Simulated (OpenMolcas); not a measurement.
# Pt⁶⁺ among point charges: CASSCF and CASPT2 levels and susceptibility, part 2 of 2

Aim: the splitting of the states of Pt⁶⁺ in the field of 5 point charges, its lowest levels with spin-orbit coupling and its magnetic susceptibility.

OpenMolcas 26.06; ANO-RCC-VDZP, DKH2, active space 4 electrons in 5 orbitals (5d), orbitals: per spin and parity. Surroundings: 5 point charges of -1 e arranged as a trigonal bipyramid (D3h), 2.26 Å from the ion, with the axial distance 2.124 Å. Earlier steps stand in the parts before.

## (7) CASPT2: IPEA 0.25, imaginary shift 0.1 (closed shells correlated: 4f 5s 5p)

Contents of a.inp:

```
>>> COPY JOB001 $Project.JobIph
&CASPT2
Multistate=5 1 2 3 4 5
NoMult
Frozen=23
IPEA=0.25
Imaginary=0.1
MaxIter=60
WThr=0.0 0.3 0.05
PrWF=0.5
NoMix
>>> COPY JOB002 $Project.JobIph
&CASPT2
Multistate=45 1 2 3 4 5 6 7 8 9 10 11 12 13 14 15 16 17 18 19 20 21 22
23 24 25 26 27 28 29 30 31 32 33 34 35 36 37 38 39 40 41 42 43 44 45
NoMult
Frozen=23
IPEA=0.25
Imaginary=0.1
MaxIter=60
WThr=0.0 0.3 0.05
PrWF=0.5
NoMix
>>> COPY JOB003 $Project.JobIph
&CASPT2
Multistate=50 1 2 3 4 5 6 7 8 9 10 11 12 13 14 15 16 17 18 19 20 21 22
23 24 25 26 27 28 29 30 31 32 33 34 35 36 37 38 39 40 41 42 43 44 45 46
47 48 49 50
NoMult
Frozen=23
IPEA=0.25
Imaginary=0.1
MaxIter=60
WThr=0.0 0.3 0.05
PrWF=0.5
NoMix
```

Standard output:

```text
Orbital specifications:
      -----------------------

      Symmetry species                           1
                                                 a
      Frozen orbitals                           23
      Inactive orbitals                         11
      Active orbitals                            5
      Secondary orbitals                        20
      Deleted orbitals                           0
      Number of basis functions                 59
Type of calculation                        SS-CASPT2
      Fock operator                              state-specific
      IPEA shift                                 0.25
      Real shift                                 0.00
      Imaginary shift                            0.10
      The input orbitals will be transformed to quasi-canonical
Reference energy:      -18394.7205246762
      E2 (Non-variational):      -0.2047108424
      Shift correction:          -0.0000585425
      E2 (Variational):          -0.2047693849
      Total energy:          -18394.9252940611
      Residual norm:              0.0000005748
      Reference weight:           0.96796
      Contributions to the CASPT2 correlation energy
      Active & Virtual Only:         -0.0204097209
      One Inactive Excited:          -0.0882002373
      Two Inactive Excited:          -0.0961008841
Reference energy:      -18394.7090684614
      E2 (Non-variational):      -0.2045714657
      Shift correction:          -0.0000585028
      E2 (Variational):          -0.2046299685
      Total energy:          -18394.9136984300
      Residual norm:              0.0000005872
      Reference weight:           0.96798
      Contributions to the CASPT2 correlation energy
      Active & Virtual Only:         -0.0203301520
      One Inactive Excited:          -0.0881758296
      Two Inactive Excited:          -0.0960654841
::    CASPT2 Root  1     Total energy: -18394.92529406
::    CASPT2 Root  2     Total energy: -18394.91369843
::    CASPT2 Root  3     Total energy: -18394.91369839
::    CASPT2 Root  4     Total energy: -18394.90822937
::    CASPT2 Root  5     Total energy: -18394.90868968
Orbital specifications:
      -----------------------

      Symmetry species                           1
                                                 a
      Frozen orbitals                           23
      Inactive orbitals                         11
      Active orbitals                            5
      Secondary orbitals                        20
      Deleted orbitals                           0
      Number of basis functions                 59
Type of calculation                        SS-CASPT2
      Fock operator                              state-specific
      IPEA shift                                 0.25
      Real shift                                 0.00
      Imaginary shift                            0.10
      The input orbitals will be transformed to quasi-canonical
Reference energy:      -18394.6210954032
      E2 (Non-variational):      -0.2075317267
      Shift correction:          -0.0000634222
      E2 (Variational):          -0.2075951489
      Total energy:          -18394.8286905520
      Residual norm:              0.0000003101
      Reference weight:           0.96698
      Contributions to the CASPT2 correlation energy
      Active & Virtual Only:         -0.0199744106
      One Inactive Excited:          -0.0936843866
      Two Inactive Excited:          -0.0938729295
Reference energy:      -18394.6210954032
      E2 (Non-variational):      -0.2075319604
      Shift correction:          -0.0000634271
      E2 (Variational):          -0.2075953875
      Total energy:          -18394.8286907907
      Residual norm:              0.0000003101
      Reference weight:           0.96698
      Contributions to the CASPT2 correlation energy
      Active & Virtual Only:         -0.0199748738
      One Inactive Excited:          -0.0936842749
      Two Inactive Excited:          -0.0938728117
::    CASPT2 Root  1     Total energy: -18394.82869055
::    CASPT2 Root  2     Total energy: -18394.82869079
::    CASPT2 Root  3     Total energy: -18394.82735405
::    CASPT2 Root  4     Total energy: -18394.82735244
::    CASPT2 Root  5     Total energy: -18394.82355004
::    CASPT2 Root  6     Total energy: -18394.82344346
::    CASPT2 Root  7     Total energy: -18394.82166908
::    CASPT2 Root  8     Total energy: -18394.82167259
::    CASPT2 Root  9     Total energy: -18394.81967028
::    CASPT2 Root 10     Total energy: -18394.81967025
::    CASPT2 Root 11     Total energy: -18394.82037991
::    CASPT2 Root 12     Total energy: -18394.82222278
::    CASPT2 Root 13     Total energy: -18394.81808132
::    CASPT2 Root 14     Total energy: -18394.81808135
::    CASPT2 Root 15     Total energy: -18394.81479135
::    CASPT2 Root 16     Total energy: -18394.81463222
::    CASPT2 Root 17     Total energy: -18394.81446859
::    CASPT2 Root 18     Total energy: -18394.81446857
::    CASPT2 Root 19     Total energy: -18394.81214975
::    CASPT2 Root 20     Total energy: -18394.81214940
::    CASPT2 Root 21     Total energy: -18394.80924529
::    CASPT2 Root 22     Total energy: -18394.80455674
::    CASPT2 Root 23     Total energy: -18394.80455665
::    CASPT2 Root 24     Total energy: -18394.80314562
::    CASPT2 Root 25     Total energy: -18394.80219910
::    CASPT2 Root 26     Total energy: -18394.80219140
::    CASPT2 Root 27     Total energy: -18394.80097391
::    CASPT2 Root 28     Total energy: -18394.80094640
::    CASPT2 Root 29     Total energy: -18394.79626620
::    CASPT2 Root 30     Total energy: -18394.79626609
Orbital specifications:
      -----------------------

      Symmetry species                           1
                                                 a
      Frozen orbitals                           23
      Inactive orbitals                         11
      Active orbitals                            5
      Secondary orbitals                        20
      Deleted orbitals                           0
      Number of basis functions                 59
Type of calculation                        SS-CASPT2
      Fock operator                              state-specific
      IPEA shift                                 0.25
      Real shift                                 0.00
      Imaginary shift                            0.10
      The input orbitals will be transformed to quasi-canonical
Reference energy:      -18394.5781959017
      E2 (Non-variational):      -0.2089765104
      Shift correction:          -0.0000624408
      E2 (Variational):          -0.2090389511
      Total energy:          -18394.7872348528
      Residual norm:              0.0000001975
      Reference weight:           0.96671
      Contributions to the CASPT2 correlation energy
      Active & Virtual Only:         -0.0189621151
      One Inactive Excited:          -0.0976276203
      Two Inactive Excited:          -0.0923867750
Reference energy:      -18394.5781958980
      E2 (Non-variational):      -0.2092198555
      Shift correction:          -0.0000627653
      E2 (Variational):          -0.2092826208
      Total energy:          -18394.7874785188
      Residual norm:              0.0000002006
      Reference weight:           0.96662
      Contributions to the CASPT2 correlation energy
      Active & Virtual Only:         -0.0190182701
      One Inactive Excited:          -0.0978148095
      Two Inactive Excited:          -0.0923867759
::    CASPT2 Root  1     Total energy: -18394.78723485
::    CASPT2 Root  2     Total energy: -18394.78747852
::    CASPT2 Root  3     Total energy: -18394.78031839
::    CASPT2 Root  4     Total energy: -18394.77948038
::    CASPT2 Root  5     Total energy: -18394.77948022
::    CASPT2 Root  6     Total energy: -18394.77566207
::    CASPT2 Root  7     Total energy: -18394.77566063
::    CASPT2 Root  8     Total energy: -18394.77727120
::    CASPT2 Root  9     Total energy: -18394.77726841
::    CASPT2 Root 10     Total energy: -18394.77744638
::    CASPT2 Root 11     Total energy: -18394.77745809
::    CASPT2 Root 12     Total energy: -18394.77512466
::    CASPT2 Root 13     Total energy: -18394.77517718
::    CASPT2 Root 14     Total energy: -18394.77625253
::    CASPT2 Root 15     Total energy: -18394.77643623
::    CASPT2 Root 16     Total energy: -18394.77390655
::    CASPT2 Root 17     Total energy: -18394.77388860
::    CASPT2 Root 18     Total energy: -18394.77022168
::    CASPT2 Root 19     Total energy: -18394.77022172
::    CASPT2 Root 20     Total energy: -18394.77144637
::    CASPT2 Root 21     Total energy: -18394.76266752
::    CASPT2 Root 22     Total energy: -18394.76275448
::    CASPT2 Root 23     Total energy: -18394.75752428
::    CASPT2 Root 24     Total energy: -18394.74948589
::    CASPT2 Root 25     Total energy: -18394.74943789
::    CASPT2 Root 26     Total energy: -18394.74287635
::    CASPT2 Root 27     Total energy: -18394.73886470
::    CASPT2 Root 28     Total energy: -18394.73886459
::    CASPT2 Root 29     Total energy: -18394.72992417
::    CASPT2 Root 30     Total energy: -18394.72991732
```

This run: 26 s of run time, 1 thread, shared host.

SS-CASPT2: lowest energy less the reference's lowest, -0.2048 hartree; reference weights 0.959 to 0.968.

Spin-free states, with their symmetry labels:

```csv
state,degeneracy,E (cm-1),free-ion L (%)
5A1,1,0,D (100)
5E,2,2545,D (100)
5E,2,3695,D (100)
3E,2,21202,H (92)
3A2,1,21495,H (90)
3A1,1,21496,H (90)
3E,2,22342,H (88)
3A2,1,22622,F (47)
3E,2,22743,H (100)
3A2,1,23026,H (78)
3E,2,23182,H (90)
3E,2,23530,P (71)
3E,2,24270,F (88)
3E,2,24323,F (97)
3A2,1,24832,F (77)
3A1,1,24832,F (77)
3A1,1,25470,G (95)
3E,2,26499,G (76)
3A2,1,26808,F (52)
3E,2,27017,G (92)
3E,2,27288,G (97)
3A1,1,28318,G (78)
3A2,1,28318,G (78)
singlet,2,30274,I (100)
```

With spin-orbit coupling:

```
E (cm-1)  Degeneracy  Label  2S+1                g
       0           1     A1     5                 
    7530           2      E     5   0.00 0.00 3.32
    8960           1     A2     5                 
   13510           2      E     5   0.00 0.00 6.66
   14220           1     A1     5                 
   14730           2      E     5   0.00 0.00 2.73
   18060           2      E     5   0.00 0.00 5.73
   18340           2      E     5   0.00 0.00 3.74
   18750           2            5   0.00 0.00 8.91
   18880           1     A2     5                 
   20200           1     A1     5                 
   20550           2      E     5   0.00 0.00 1.70
   20950           2      E     5   0.00 0.00 4.50
   21060           1     A1     5                 
   21060           1     A2     5                 
   21200           2      E     5  0.00 0.00 10.36
   28370           1     A1     3                 
   30410           1     A2     3                 
   30410           1     A1     3                 
   30470           2      E     3   0.00 0.00 4.29
   30850           2      E     3   0.00 0.00 2.32
   30870           2      E     3   0.00 0.00 8.56
   31320           1     A1     3                 
   34800           2      E     3   0.00 0.00 4.18
```

Powder χT (cm³ K/mol): 0.00 at 2 K, 0.00 at 5 K, 0.00 at 10 K, 0.00 at 20 K, 0.00 at 50 K, 0.01 at 100 K, 0.01 at 150 K, 0.02 at 200 K, 0.02 at 250 K, 0.03 at 300 K.

## (8) The methods side by side

A. CASSCF
B. SS-CASPT2, IPEA 0.25, imaginary shift 0.1 (closed shells correlated: 4f 5s 5p)

```csv
method,ground state,first state of that spin (cm-1),first gap with spin-orbit (cm-1),χT at 300 K
A,5A1,5E 2514,6991.1,0.03
B,5A1,5E 2545,7530.7,0.03
```

## (9) What came out

This closing draws on all 2 parts.

| quantity | value |
| --- | --- |
| method | SS-CASPT2, IPEA 0.25, imaginary shift 0.1 (closed shells correlated: 4f 5s 5p) |
| spin-free ground state | 5A1, 1-fold in its orbital part |
| first state of the same spin within the active space | 5E at 2540 cm⁻¹ |
| lowest level | 1-fold A1 |
| next level | 7530.7 cm⁻¹ |
| χT at 300 K | 0.03 cm³ K/mol |
| effective moment at 300 K | 0.48 μB |

Cost by method:

```csv
method,time of its own steps,time with the reference
A. CASSCF,37 s,37 s
"B. SS-CASPT2, IPEA 0.25, imaginary shift 0.1, +4f 5s 5p",26 s,63 s
```

Times are of one thread on a shared host.

What this shows: The spin-free ground state (5A1) comes to 100 % from free-ion D terms and keeps the highest spin of the shell. χT at 300 K is 0.03, against 3.01 cm³ K/mol for the spin alone, so spin-orbit coupling lowers it. An active space of the d shell alone favours high spin; real ions in strong fields can be low spin. CASPT2 does not keep the components of a term degenerate, and the means are used. The field of point charges can differ much from that of real complexes. With metal d orbitals alone active, the gaps between spin states are rough; where two lie within a few thousand cm-1, their order is open. This is an electrostatic model: the charges have no orbitals.

Timing: of two timed runs behind this, the shorter needed 26 s of wall time and the longer 37 s, on one thread (processor not recorded). Launch command: `OMP_NUM_THREADS=1 MOLCAS_MEM=1689 MOLCAS_PROJECT=a pymolcas a.inp > a.log`.
